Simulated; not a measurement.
**C on As (001)**

This session takes As and sets out to compare the adsorption sites of C.

Program: an electronic-structure code. Level of theory: DFT PBEsol, scalar-relativistic, plane waves, PAW. These are calculated values, not measurements.

4 further runs of the same task are left out: 1 that didn't finish, 3 set aside as unsound or not needed.

## 1. Starting point

It takes space group Cm (No. 8, monoclinic). Conventional cell: a = 10.868 Å, b = 3.727 Å, c = 22.965 Å, α = 90.00°, β = 90.00°, γ = 90.00°. Around As (site symmetry m) lie 2 As at 2.50 Å. Around As (site symmetry m) lie 3 As at 2.48 to 2.50 Å. As (site symmetry m) is surrounded by 3 As at 2.48 to 2.54 Å. As (site symmetry m) is surrounded by 4 As at 2.52 to 2.68 Å. As (site symmetry m) has 3 As at 2.48 to 2.68 Å as nearest neighbours. As (site symmetry m) has 3 As at 2.48 to 2.52 Å as nearest neighbours.

Coordinates:

```xyz
6
Lattice="3.7266 0.0000 0.0000 -1.8633 5.4341 0.0000 0.0000 0.0000 22.9654" Properties=species:S:1:pos:R:3 pbc="T T T"
As    1.8633    4.2181    8.5000
As    0.0000    4.2181   10.1672
As    1.8633    1.2160   10.6491
As   -0.0005    0.8175   12.3255
As    1.8613    3.5761   12.3786
As   -0.0019    2.8288   13.8397
```

Miller indices refer to the conventional cell of the relaxed bulk, Cmce (No. 64): a = 3.727 Å, b = 10.868 Å, c = 4.298 Å, α = 90.00°, β = 90.00°, γ = 90.00°.

This (001) slab, 6.0 Å thick as cut, with 17 Å of vacuum; its outer planes are As (top) and As (bottom), was relaxed beforehand with its lower half held: -28876.1684 eV, work function 4.19 eV (top face), 4.83 eV (bottom face), dipole along +c 0.072 e·Å per cell.

## 2. C put at a top (As) site

input.yaml

```yaml
crystal:
  lattice:
    - [3.7266140444, 0.0, 0.0]
    - [-1.8633070222, 5.4340663638, 0.0]
    - [0.0, 0.0, 24.9654381417]
  atoms:
    - { symbol: As, position: [0.888111785, 0.7762235699, 0.340470692] }
    - { symbol: As, position: [0.388111785, 0.7762235699, 0.4072515576] }
    - { symbol: As, position: [0.611888215, 0.2237764301, 0.4265541916] }
    - { symbol: As, position: [0.0750816173, 0.1504313033, 0.4937033197] }
    - { symbol: As, position: [0.82849172, 0.6580802753, 0.4958304304] }
    - { symbol: As, position: [0.2597703355, 0.5205711759, 0.5543545488] }
    - { symbol: C, position: [0.2597703355, 0.5205711759, 0.6328630848] }
basis:
  ecutwfc: 420
kpoints:
  mp_grid: { grid: [8, 6, 1] }
hamiltonian:
  xc: pbesol
scf:
  occupations: { method: gaussian, width: 0.1 }
output:
  forces: true
  eigenvalues: true
relax:
  adjacent_minimum: "off"
  f_tol: 0.03
  max_steps: 70
  constraints: [{ sites: [0, 1, 2] }]
efield:
  axis: 3
  dipole_correction: true
  ramp_width: 0.04
```

Run with:

```console
$ dft run input.yaml --threads 1 --pin off --max-ram 3072MiB --backend cpu --events-out ev --progress --plain --runs-dir out
```

The program printed:

```text
Warning: RAYON_NUM_THREADS=1 ignored (pool sized by the plan → 1); use --threads N
Engine: dft, x86_64-unknown-linux-gnu
Pseudopotentials: kind: paw
Pseudopotential: As, paw, valence charge 15, recommended cutoff 420 eV (normal), As.paw
Pseudopotential: C, paw, valence charge 4, recommended cutoff 420 eV (normal), C.paw
Functional definition: PBEsol
  exchange = pbesol_x
  correlation = pbesol_c
Crystal: 7 atoms, lattice volume = 505.567 Å³
Basis set: ecut = 420 eV, 9879 PW (Γ), exchange–correlation on 50×80×360 points (8 copies of the dense FFT grid, shifted against one another)
Bands: 57, of which v1, the nominal top of the filled ones, is band 47 counted from 1 (46 counted from 0)
Symmetry: 1 space group operations
Space group: P1 (ITA 1), of the structure as read, at distance tolerance 8.0e-5 Å
k-points: 26 of 48 (time reversal used)
Non-local potential: As, projectors of the file, l = 0: 2, l = 1: 2, l = 2: 3, l = 3: 1
Non-local potential: C, projectors of the file, l = 0: 2, l = 1: 2, l = 2: 1
PAW form: soft (Blöchl's): semilocal exchange-correlation on the pseudo side does not see the compensation charge
PAW frozen core: As, regenerated for the run's functional, and the local potential with it (the file was generated under x = pbe(κ = 0.804, μ = 0.2195149727645171), c = pbe(β = 0.06672455060314922))
PAW frozen core: C, regenerated for the run's functional, and the local potential with it (the file was generated under x = pbe(κ = 0.804, μ = 0.2195149727645171), c = pbe(β = 0.06672455060314922))
PAW one-centre angular grid: As, 590 points (default); XC on 64 Gauss nodes
PAW one-centre angular grid: C, 110 points (default); XC on 64 Gauss nodes
Initial density: superposition of atomic densities (neutral atoms: chi_scale 0, normalization atom), corrected by the library's trained network
Initial wavefunctions: pseudopotential atomic-orbital guess
Functional: x = pbesol(κ = 0.804, μ = 0.12345679012345678), c = pbesol(β = 0.046)
SCF iter   1: F=—  HF=-29116.873620 eV  |F-HF|=—  |Δ(HF+E_count)|=         —  Δρ=1.25e-2  dr2=6.86e0  ethr=1.77e-3  p=-0.242 e·Å  D=-8.65e-2 V/Å  ΔV_dip=2.16 eV  dr2_dipole=2.41e0  V_vac-E_F(+/−)=7.00/4.84 eV  ⟨swp⟩=9.8  Hψ=6361  notcnv=0
efield: sawtooth ramp at fractional position 0.9667 (placed from the atoms, in the widest stretch of the axis that holds none; the zero of the levels goes with the place), width 0.0400; the density the first Hamiltonian is built on has a dipole p = -0.242 e·Å; the dipole correction subtracts the counter field D = -8.65e-2 V/Å, which shifts the + side's vacuum level by +2.16 eV against the − side's; the planar-averaged density in the ramp window peaks in size at 5.3e-6 e/Å³
preconditioner: auto → LDOS  [metal: Δε(μ)=0.031 eV  Ē_g=8.520 eV  σ=0.100 eV  W_gap=0.17  n_scr=78 (ndim 8)  ℏωp=9.6 eV  f_vac=0.656  D(μ)=5.66/eV (n_scr^D=24)  β→1.0]
SCF iter   2: F=—  HF=-29116.661055 eV  |F-HF|=—  |Δ(HF+E_count)|=   2.13e-1  Δρ=6.55e-3  dr2=4.83e-1  ethr=1.77e-3  p=-0.168 e·Å  D=-6.00e-2 V/Å  ΔV_dip=1.50 eV  dr2_dipole=1.36e-1  V_vac-E_F(+/−)=6.46/4.96 eV  ⟨swp⟩=2.3  Hψ=1950  notcnv=0  defer=53
SCF iter   3: F=—  HF=-29116.645314 eV  |F-HF|=—  |Δ(HF+E_count)|=   1.57e-2  Δρ=1.99e-3  dr2=6.79e-2  ethr=5.14e-4  p=-0.177 e·Å  D=-6.35e-2 V/Å  ΔV_dip=1.58 eV  dr2_dipole=2.64e-3  V_vac-E_F(+/−)=6.50/4.92 eV  ⟨swp⟩=2.0  Hψ=1715  notcnv=0  defer=53
SCF iter   4: F=—  HF=-29116.644278 eV  |F-HF|=—  |Δ(HF+E_count)|=   1.04e-3  Δρ=8.36e-4  dr2=8.37e-3  ethr=7.22e-5  p=-0.173 e·Å  D=-6.21e-2 V/Å  ΔV_dip=1.55 eV  dr2_dipole=2.73e-4  V_vac-E_F(+/−)=6.46/4.91 eV  ⟨swp⟩=2.0  Hψ=1707  notcnv=0  defer=53
SCF iter   5: F=—  HF=-29116.644237 eV  |F-HF|=—  |Δ(HF+E_count)|=   4.07e-5  Δρ=3.51e-4  dr2=2.28e-3  ethr=8.90e-6  p=-0.173 e·Å  D=-6.19e-2 V/Å  ΔV_dip=1.55 eV  dr2_dipole=2.18e-4  V_vac-E_F(+/−)=6.46/4.91 eV  ⟨swp⟩=2.0  Hψ=2464  notcnv=0  defer=52
SCF iter   6: F=—  HF=-29116.644055 eV  |F-HF|=—  |Δ(HF+E_count)|=   1.82e-4  Δρ=8.28e-5  dr2=1.04e-4  ethr=2.43e-6  p=-0.173 e·Å  D=-6.19e-2 V/Å  ΔV_dip=1.55 eV  dr2_dipole=1.88e-5  V_vac-E_F(+/−)=6.46/4.91 eV  ⟨swp⟩=2.0  Hψ=1724  notcnv=0  defer=52
SCF iter   7: F=-29116.644074 eV  HF=-29116.644078 eV  |F-HF|=4.65e-6  |Δ(HF+E_count)|=   2.30e-5  Δρ=2.78e-5  dr2=8.36e-6  ethr=2.39e-8  p=-0.173 e·Å  D=-6.20e-2 V/Å  ΔV_dip=1.55 eV  dr2_dipole=1.17e-6  V_vac-E_F(+/−)=6.47/4.92 eV  ⟨swp⟩=11.4  Hψ=6766  notcnv=0
SCF 1 converged in 7 iterations: F = -29116.644074 eV  dr2 = 8.36e-6
relax step   1: F+E_penalty+E_count = -29116.64407371 eV  Δ(F+E_penalty+E_count) = +0.000e0 eV  max|allowed force component| = 2.934e0 eV/Å  Δτ_max = 0.0000 Å  (7 SCF iters, dr2 threshold 2.25e-5 eV, accepted)
[... from here on, the SCF cycles and remarks between the steps are left out ...]
relax step   2: F+E_penalty+E_count = -29117.00338254 eV  Δ(F+E_penalty+E_count) = -3.593e-1 eV  max|allowed force component| = 1.907e0 eV/Å  Δτ_max = 0.1944 Å  (6 SCF iters, dr2 threshold 1.00e-4 eV, accepted)
relax step   3: F+E_penalty+E_count = -29117.17790805 eV  Δ(F+E_penalty+E_count) = -1.745e-1 eV  max|allowed force component| = 1.148e0 eV/Å  Δτ_max = 0.1925 Å  (7 SCF iters, dr2 threshold 1.00e-4 eV, accepted)
relax step   4: F+E_penalty+E_count = -29117.26418755 eV  Δ(F+E_penalty+E_count) = -8.628e-2 eV  max|allowed force component| = 2.764e-1 eV/Å  Δτ_max = 0.1950 Å  (6 SCF iters, dr2 threshold 1.00e-4 eV, accepted)
relax step   5: F+E_penalty+E_count = -29117.32248352 eV  Δ(F+E_penalty+E_count) = -5.830e-2 eV  max|allowed force component| = 2.000e-1 eV/Å  Δτ_max = 0.2000 Å  (7 SCF iters, dr2 threshold 4.78e-6 eV, accepted)
relax step   6: F+E_penalty+E_count = -29117.36333958 eV  Δ(F+E_penalty+E_count) = -4.086e-2 eV  max|allowed force component| = 1.386e-1 eV/Å  Δτ_max = 0.2000 Å  (7 SCF iters, dr2 threshold 2.50e-6 eV, accepted)
relax step   7: F+E_penalty+E_count = -29117.38491327 eV  Δ(F+E_penalty+E_count) = -2.157e-2 eV  max|allowed force component| = 1.008e-1 eV/Å  Δτ_max = 0.1908 Å  (6 SCF iters, dr2 threshold 9.24e-6 eV, accepted)
relax step   8: F+E_penalty+E_count = -29117.39575377 eV  Δ(F+E_penalty+E_count) = -1.084e-2 eV  max|allowed force component| = 7.834e-2 eV/Å  Δτ_max = 0.1901 Å  (7 SCF iters, dr2 threshold 4.88e-6 eV, accepted)
relax step   9: F+E_penalty+E_count = -29117.40180338 eV  Δ(F+E_penalty+E_count) = -6.050e-3 eV  max|allowed force component| = 8.593e-2 eV/Å  Δτ_max = 0.1950 Å  (7 SCF iters, dr2 threshold 3.24e-6 eV, accepted)
relax step  10: F+E_penalty+E_count = -29117.40551033 eV  Δ(F+E_penalty+E_count) = -3.707e-3 eV  max|allowed force component| = 7.924e-2 eV/Å  Δτ_max = 0.1979 Å  (7 SCF iters, dr2 threshold 4.46e-6 eV, accepted)
relax step  11: F+E_penalty+E_count = -29117.40539599 eV  Δ(F+E_penalty+E_count) = +1.143e-4 eV  max|allowed force component| = 3.418e-1 eV/Å  Δτ_max = 0.1998 Å  (9 SCF iters, dr2 threshold 5.34e-6 eV, rejected (line search))
relax step  12: F+E_penalty+E_count = -29117.40551119 eV  Δ(F+E_penalty+E_count) = -8.574e-7 eV  max|allowed force component| = 7.970e-2 eV/Å  Δτ_max = 0.0000 Å  (9 SCF iters, accepted)
relax step  13: F+E_penalty+E_count = -29117.40538476 eV  Δ(F+E_penalty+E_count) = +1.264e-4 eV  max|allowed force component| = 3.425e-1 eV/Å  Δτ_max = 0.1998 Å  (9 SCF iters, dr2 threshold 5.40e-6 eV, rejected (line search))
relax step  14: F+E_penalty+E_count = -29117.40695502 eV  Δ(F+E_penalty+E_count) = -1.444e-3 eV  max|allowed force component| = 1.654e-2 eV/Å  Δτ_max = 0.0974 Å  (9 SCF iters, accepted)
relax step  15: F+E_penalty+E_count = -29117.40755631 eV  Δ(F+E_penalty+E_count) = -6.013e-4 eV  max|allowed force component| = 9.995e-2 eV/Å  Δτ_max = 0.0975 Å  (8 SCF iters, accepted)
relax step  16: F+E_penalty+E_count = -29117.40843464 eV  Δ(F+E_penalty+E_count) = -8.783e-4 eV  max|allowed force component| = 1.207e-1 eV/Å  Δτ_max = 0.1312 Å  (8 SCF iters, accepted)
relax step  17: F+E_penalty+E_count = -29117.40876250 eV  Δ(F+E_penalty+E_count) = -3.279e-4 eV  max|allowed force component| = 1.191e-1 eV/Å  Δτ_max = 0.1227 Å  (5 SCF iters, dr2 threshold 1.46e-5 eV, accepted)
relax step  18: F+E_penalty+E_count = -29117.40921025 eV  Δ(F+E_penalty+E_count) = -4.478e-4 eV  max|allowed force component| = 6.418e-2 eV/Å  Δτ_max = 0.0425 Å  (5 SCF iters, dr2 threshold 1.38e-5 eV, accepted)
relax step  19: F+E_penalty+E_count = -29117.40933179 eV  Δ(F+E_penalty+E_count) = -1.215e-4 eV  max|allowed force component| = 2.826e-2 eV/Å  Δτ_max = 0.0130 Å  (6 SCF iters, dr2 threshold 1.20e-6 eV, accepted)
relax step  20: F+E_penalty+E_count = -29117.40933182 eV  Δ(F+E_penalty+E_count) = -3.324e-8 eV  max|allowed force component| = 2.847e-2 eV/Å  Δτ_max = 0.0000 Å  (2 SCF iters, accepted)
SCF converged after 2 iterations
Free energy (F): -29117.409332 eV
Harris-Foulkes:  -29117.409332 eV  (|F-HF|=4.98e-8)
Internal energy: -29117.384419 eV  (E = F + TS)
E sigma→0 (E₀):  -29117.396875 eV
Entropy (-TS):   -0.024913 eV (-3.559 meV/atom)
Fermi energy:    -1.592503 eV
Dipole field:    D = -0.081984 V/Å  (p = -0.229058 e·Å, saw-weighted, corrected)
Work function:   Φ+ = 6.9356 eV   Φ− = 4.8888 eV
Levels:          The Fermi level and band energies are counted from a zero that moves with the ramp; work functions are not
--- Per-component energies (eV) ---
  E_band       = -2486.140803
  E_kinetic    = 687.772302
  E_local      = -95810.479998  (includes V_loc(G=0)·N_el)
  E_nonlocal   = -3981.280432
  E_hartree    = 47879.727222
  E_xc         = -511.910990
  E_vxc        = -523.764645  (∫ρ·V_xc dr)
  E_paw        = -10848.800931  (= ΣΔE_a)
  E_vpaw       = 1386.331933  (= ΣTr[D̂ρ^β])
  E_aug_tail   = 0.000045  (compensation charges beyond the density's cutoff)
  E_efield     = 0.009390  (sawtooth field / dipole correction)
  E_vefield    = -4.183919  (∫n·V_field dr)
  E_ewald      = 33461.759299
  E_core_change = 5.819673  (= ΣΔE_core)
  E_smearing   = -0.024913  (= −TS)
  E_closure    = -0.000000  (closes the sum)
  Σ components = -29117.409332   (vs F -29117.409332, Δ=0.00e0)
--- Forces (eV/Å), atoms counted from 1 ---
  atom   1  As     0.00036786    -0.11231951     0.90338967
  atom   2  As     0.00003954     0.04120950    -0.85857680
  atom   3  As    -0.00041770     0.07239339    -0.04463845
  atom   4  As     0.00003005     0.00092217    -0.00417575
  atom   5  As    -0.00007108    -0.00629094     0.00032460
  atom   6  As     0.00004727     0.00928517     0.02847189
  atom   7  C      0.00000371    -0.00522863    -0.02478897
  max |Σ_I F_I| component: 2.89e-5 eV/Å
--- Band table (eV; the first three rows and the last of 26) ---
  k-point 0: bands = ["-37.7561", "-37.7546", "-37.7199", "-37.6923", "-37.6806", "-37.4640", "-37.4381", "-37.4223", "-37.4186", "-37.4047", "-37.3887", "-37.3461", "-37.3425", "-37.3197", "-37.3081", "-37.3060", "-37.2865", "-37.2693", "-37.2586", "-37.2299", "-37.1494", "-37.0977", "-37.0723", "-37.0687", "-37.0511", "-37.0509", "-37.0415", "-37.0090", "-36.9852", "-36.9794", "-15.8971", "-14.7023", "-13.6268", "-12.3235", "-10.2837", "-9.0286", "-7.5101", "-7.0458", "-4.9187", "-4.3778", "-4.0574", "-3.5413", "-3.2876", "-3.0334", "-2.7460", "-2.3748", "-1.5260", "-1.0012", "-0.6504", "-0.4975", "0.7295", "1.1575", "1.3678", "1.6894", "2.4540", "2.5981", "3.0342"]
[... 3 lines left out ...]
--- Relaxed structure (20 steps of the walk, 18 accepted, 0 SCFs on fresh bases) ---
  F+E_penalty+E_count = -29117.40933182 eV   max|allowed force component| = 2.847e-2 eV/Å
  atoms:
    - { symbol: As, position: [0.8881117850000002, 0.7762235699000002, 0.3404706920000001] }
    - { symbol: As, position: [0.3881117850000001, 0.7762235699000002, 0.40725155760000004] }
    - { symbol: As, position: [0.611888215, 0.22377643010000003, 0.4265541916] }
    - { symbol: As, position: [0.0965400272545894, 0.1931901194515894, 0.4939785489865659] }
    - { symbol: As, position: [0.8690344920489419, 0.7374063090980054, 0.5030127147094253] }
    - { symbol: As, position: [0.39061383990388404, 0.7806284136782835, 0.5708862784081813] }
    - { symbol: C, position: [0.42623016632220934, 0.8521195611586363, 0.6402599051040336] }
```

It took 11 min on 1 thread of Intel Xeon 6975P-C (Granite Rapids), shared host; peak memory 1.1 GiB.

Relaxation path:

```csv
step,energy from step 1 (eV/cell),largest force component (eV/Å)
1,0.0000,2.9339
2,-0.3593,1.9074
3,-0.5338,1.1478
4,-0.6201,0.2764
5,-0.6784,0.1999
6,-0.7193,0.1386
7,-0.7408,0.1008
8,-0.7517,0.0783
9,-0.7577,0.0859
10,-0.7614,0.0792
11,-0.7613,0.3418
12,-0.7614,0.0797
13,-0.7613,0.3425
14,-0.7629,0.0165
15,-0.7635,0.0999
16,-0.7644,0.1207
17,-0.7647,0.1191
18,-0.7651,0.0642
19,-0.7653,0.0283
20,-0.7653,0.0285
```

Step 1 is the start. Steps 11, 13 were tried and not accepted.

The cell repeats along c, and a dipole correction in the vacuum removes the field between the copies.

Atoms 1, 2, 3 (counted from 1; the input counts from 0) are held at their places.

From the log: work function 6.94 eV (top face), 4.89 eV (bottom face); dipole along +c -0.229 e·Å per cell.

Plane-averaged electrostatic potential energy of an electron across the slab, counted from the Fermi level:

z (Å), V (eV) and a bar:
```
     2.77       4.89 ########################
     3.05       4.89 ########################
     3.61       4.89 ########################
     3.88       4.89 ########################
     4.44       4.89 ########################
     4.72       4.89 ########################
     4.99       4.89 ########################
     5.55       4.88 ########################
     5.83       4.88 ########################
     6.38       4.83 ########################
     6.66       4.76 #######################
     6.93       4.61 #######################
     7.49       3.54 ####################
     7.77       2.03 ###############
     8.32       1.37 #############
     8.60       1.29 #############
     9.15       0.08 #########
     9.43      -0.35 ########
     9.71      -1.21 #####
    10.26      -2.47 #
    10.54      -2.55 #
    11.10      -1.77 ###
    11.37      -1.37 #####
    11.65      -2.06 ##
    12.21      -2.86 
    12.48      -2.47 #
    13.04      -2.79 
    13.31      -1.20 #####
    13.59      -0.34 ########
    14.15       1.22 ############
    14.42       1.50 #############
    14.98       2.46 ################
    15.26       3.69 ####################
    15.53       3.08 ##################
    16.09       1.68 ##############
    16.37       3.60 ####################
    16.92       6.37 ############################
    17.20       6.71 #############################
    17.75       6.90 ##############################
    18.03       6.92 ##############################
    18.31       6.93 ##############################
    18.86       6.93 ##############################
    19.14       6.94 ##############################
    19.69       6.94 ##############################
    19.97       6.94 ##############################
    20.25       6.94 ##############################
    20.80       6.94 ##############################
    21.08       6.94 ##############################
    21.64       6.94 ##############################
    21.91       6.94 ##############################
```

## 3. Changed: mp_grid.shift [0.5, 0.5, 0.0]

input.yaml

```yaml
crystal:
  lattice:
    - [3.7266140444, 0.0, 0.0]
    - [-1.8633070222, 5.4340663638, 0.0]
    - [0.0, 0.0, 24.9654381417]
  atoms:
    - { symbol: As, position: [0.888111785, 0.7762235699, 0.340470692] }
    - { symbol: As, position: [0.388111785, 0.7762235699, 0.4072515576] }
    - { symbol: As, position: [0.611888215, 0.2237764301, 0.4265541916] }
    - { symbol: As, position: [0.0965400273, 0.1931901195, 0.493978549] }
    - { symbol: As, position: [0.869034492, 0.7374063091, 0.5030127147] }
    - { symbol: As, position: [0.3906138399, 0.7806284137, 0.5708862784] }
    - { symbol: C, position: [0.4262301663, 0.8521195612, 0.6402599051] }
basis:
  ecutwfc: 420
kpoints:
  mp_grid: { grid: [8, 6, 1], shift: [0.5, 0.5, 0.0] }
hamiltonian:
  xc: pbesol
scf:
  occupations: { method: gaussian, width: 0.1 }
output:
  forces: true
  eigenvalues: true
efield:
  axis: 3
  dipole_correction: true
  ramp_width: 0.04
```

Run with:

```console
$ dft run input.yaml --threads 1 --pin off --max-ram 3072MiB --backend cpu --events-out ev --progress --plain --runs-dir out
```

The program printed, shortened:

```text
Warning: RAYON_NUM_THREADS=1 ignored (pool sized by the plan → 1); use --threads N
[...]
[... 4 set-up lines as earlier in the session ...]
[...]
Crystal: 7 atoms, lattice volume = 505.567 Å³
[...]
--- Forces (eV/Å), atoms counted from 1 ---
  atom   1  As    -0.00005616    -0.12600911     0.89366790
  atom   2  As     0.00021802     0.05110154    -0.86808572
  atom   3  As    -0.00178493     0.08863813    -0.03436727
  atom   4  As     0.00411881     0.00260727     0.00109527
  atom   5  As    -0.00227926    -0.02084248     0.00715962
  atom   6  As     0.00027913     0.00742677     0.02238747
  atom   7  C     -0.00049518    -0.00293478    -0.02184399
[...]
--- Band table (eV; the first three rows and the last of 24) ---
[...]
```

Wall time 31 s (1 thread of Intel Xeon 6975P-C (Granite Rapids), shared host); peak memory 0.96 GiB.

| run | ending | energy change | gap (eV) | force (eV/Å) | cycles | time |
| --- | --- | --- | --- | --- | --- | --- |
| step 2 | converged | 0 | 0.00 | 0.91 | - | 11 min |
| variant | converged | +0.6 meV/atom | 0.00 | 0.90 | 11 | 31 s |

Changing the k-point mesh moves the energy by +0.6 meV/atom. The energy is not variational in the mesh, so the sign tells nothing.

[end of part 1 of 3]
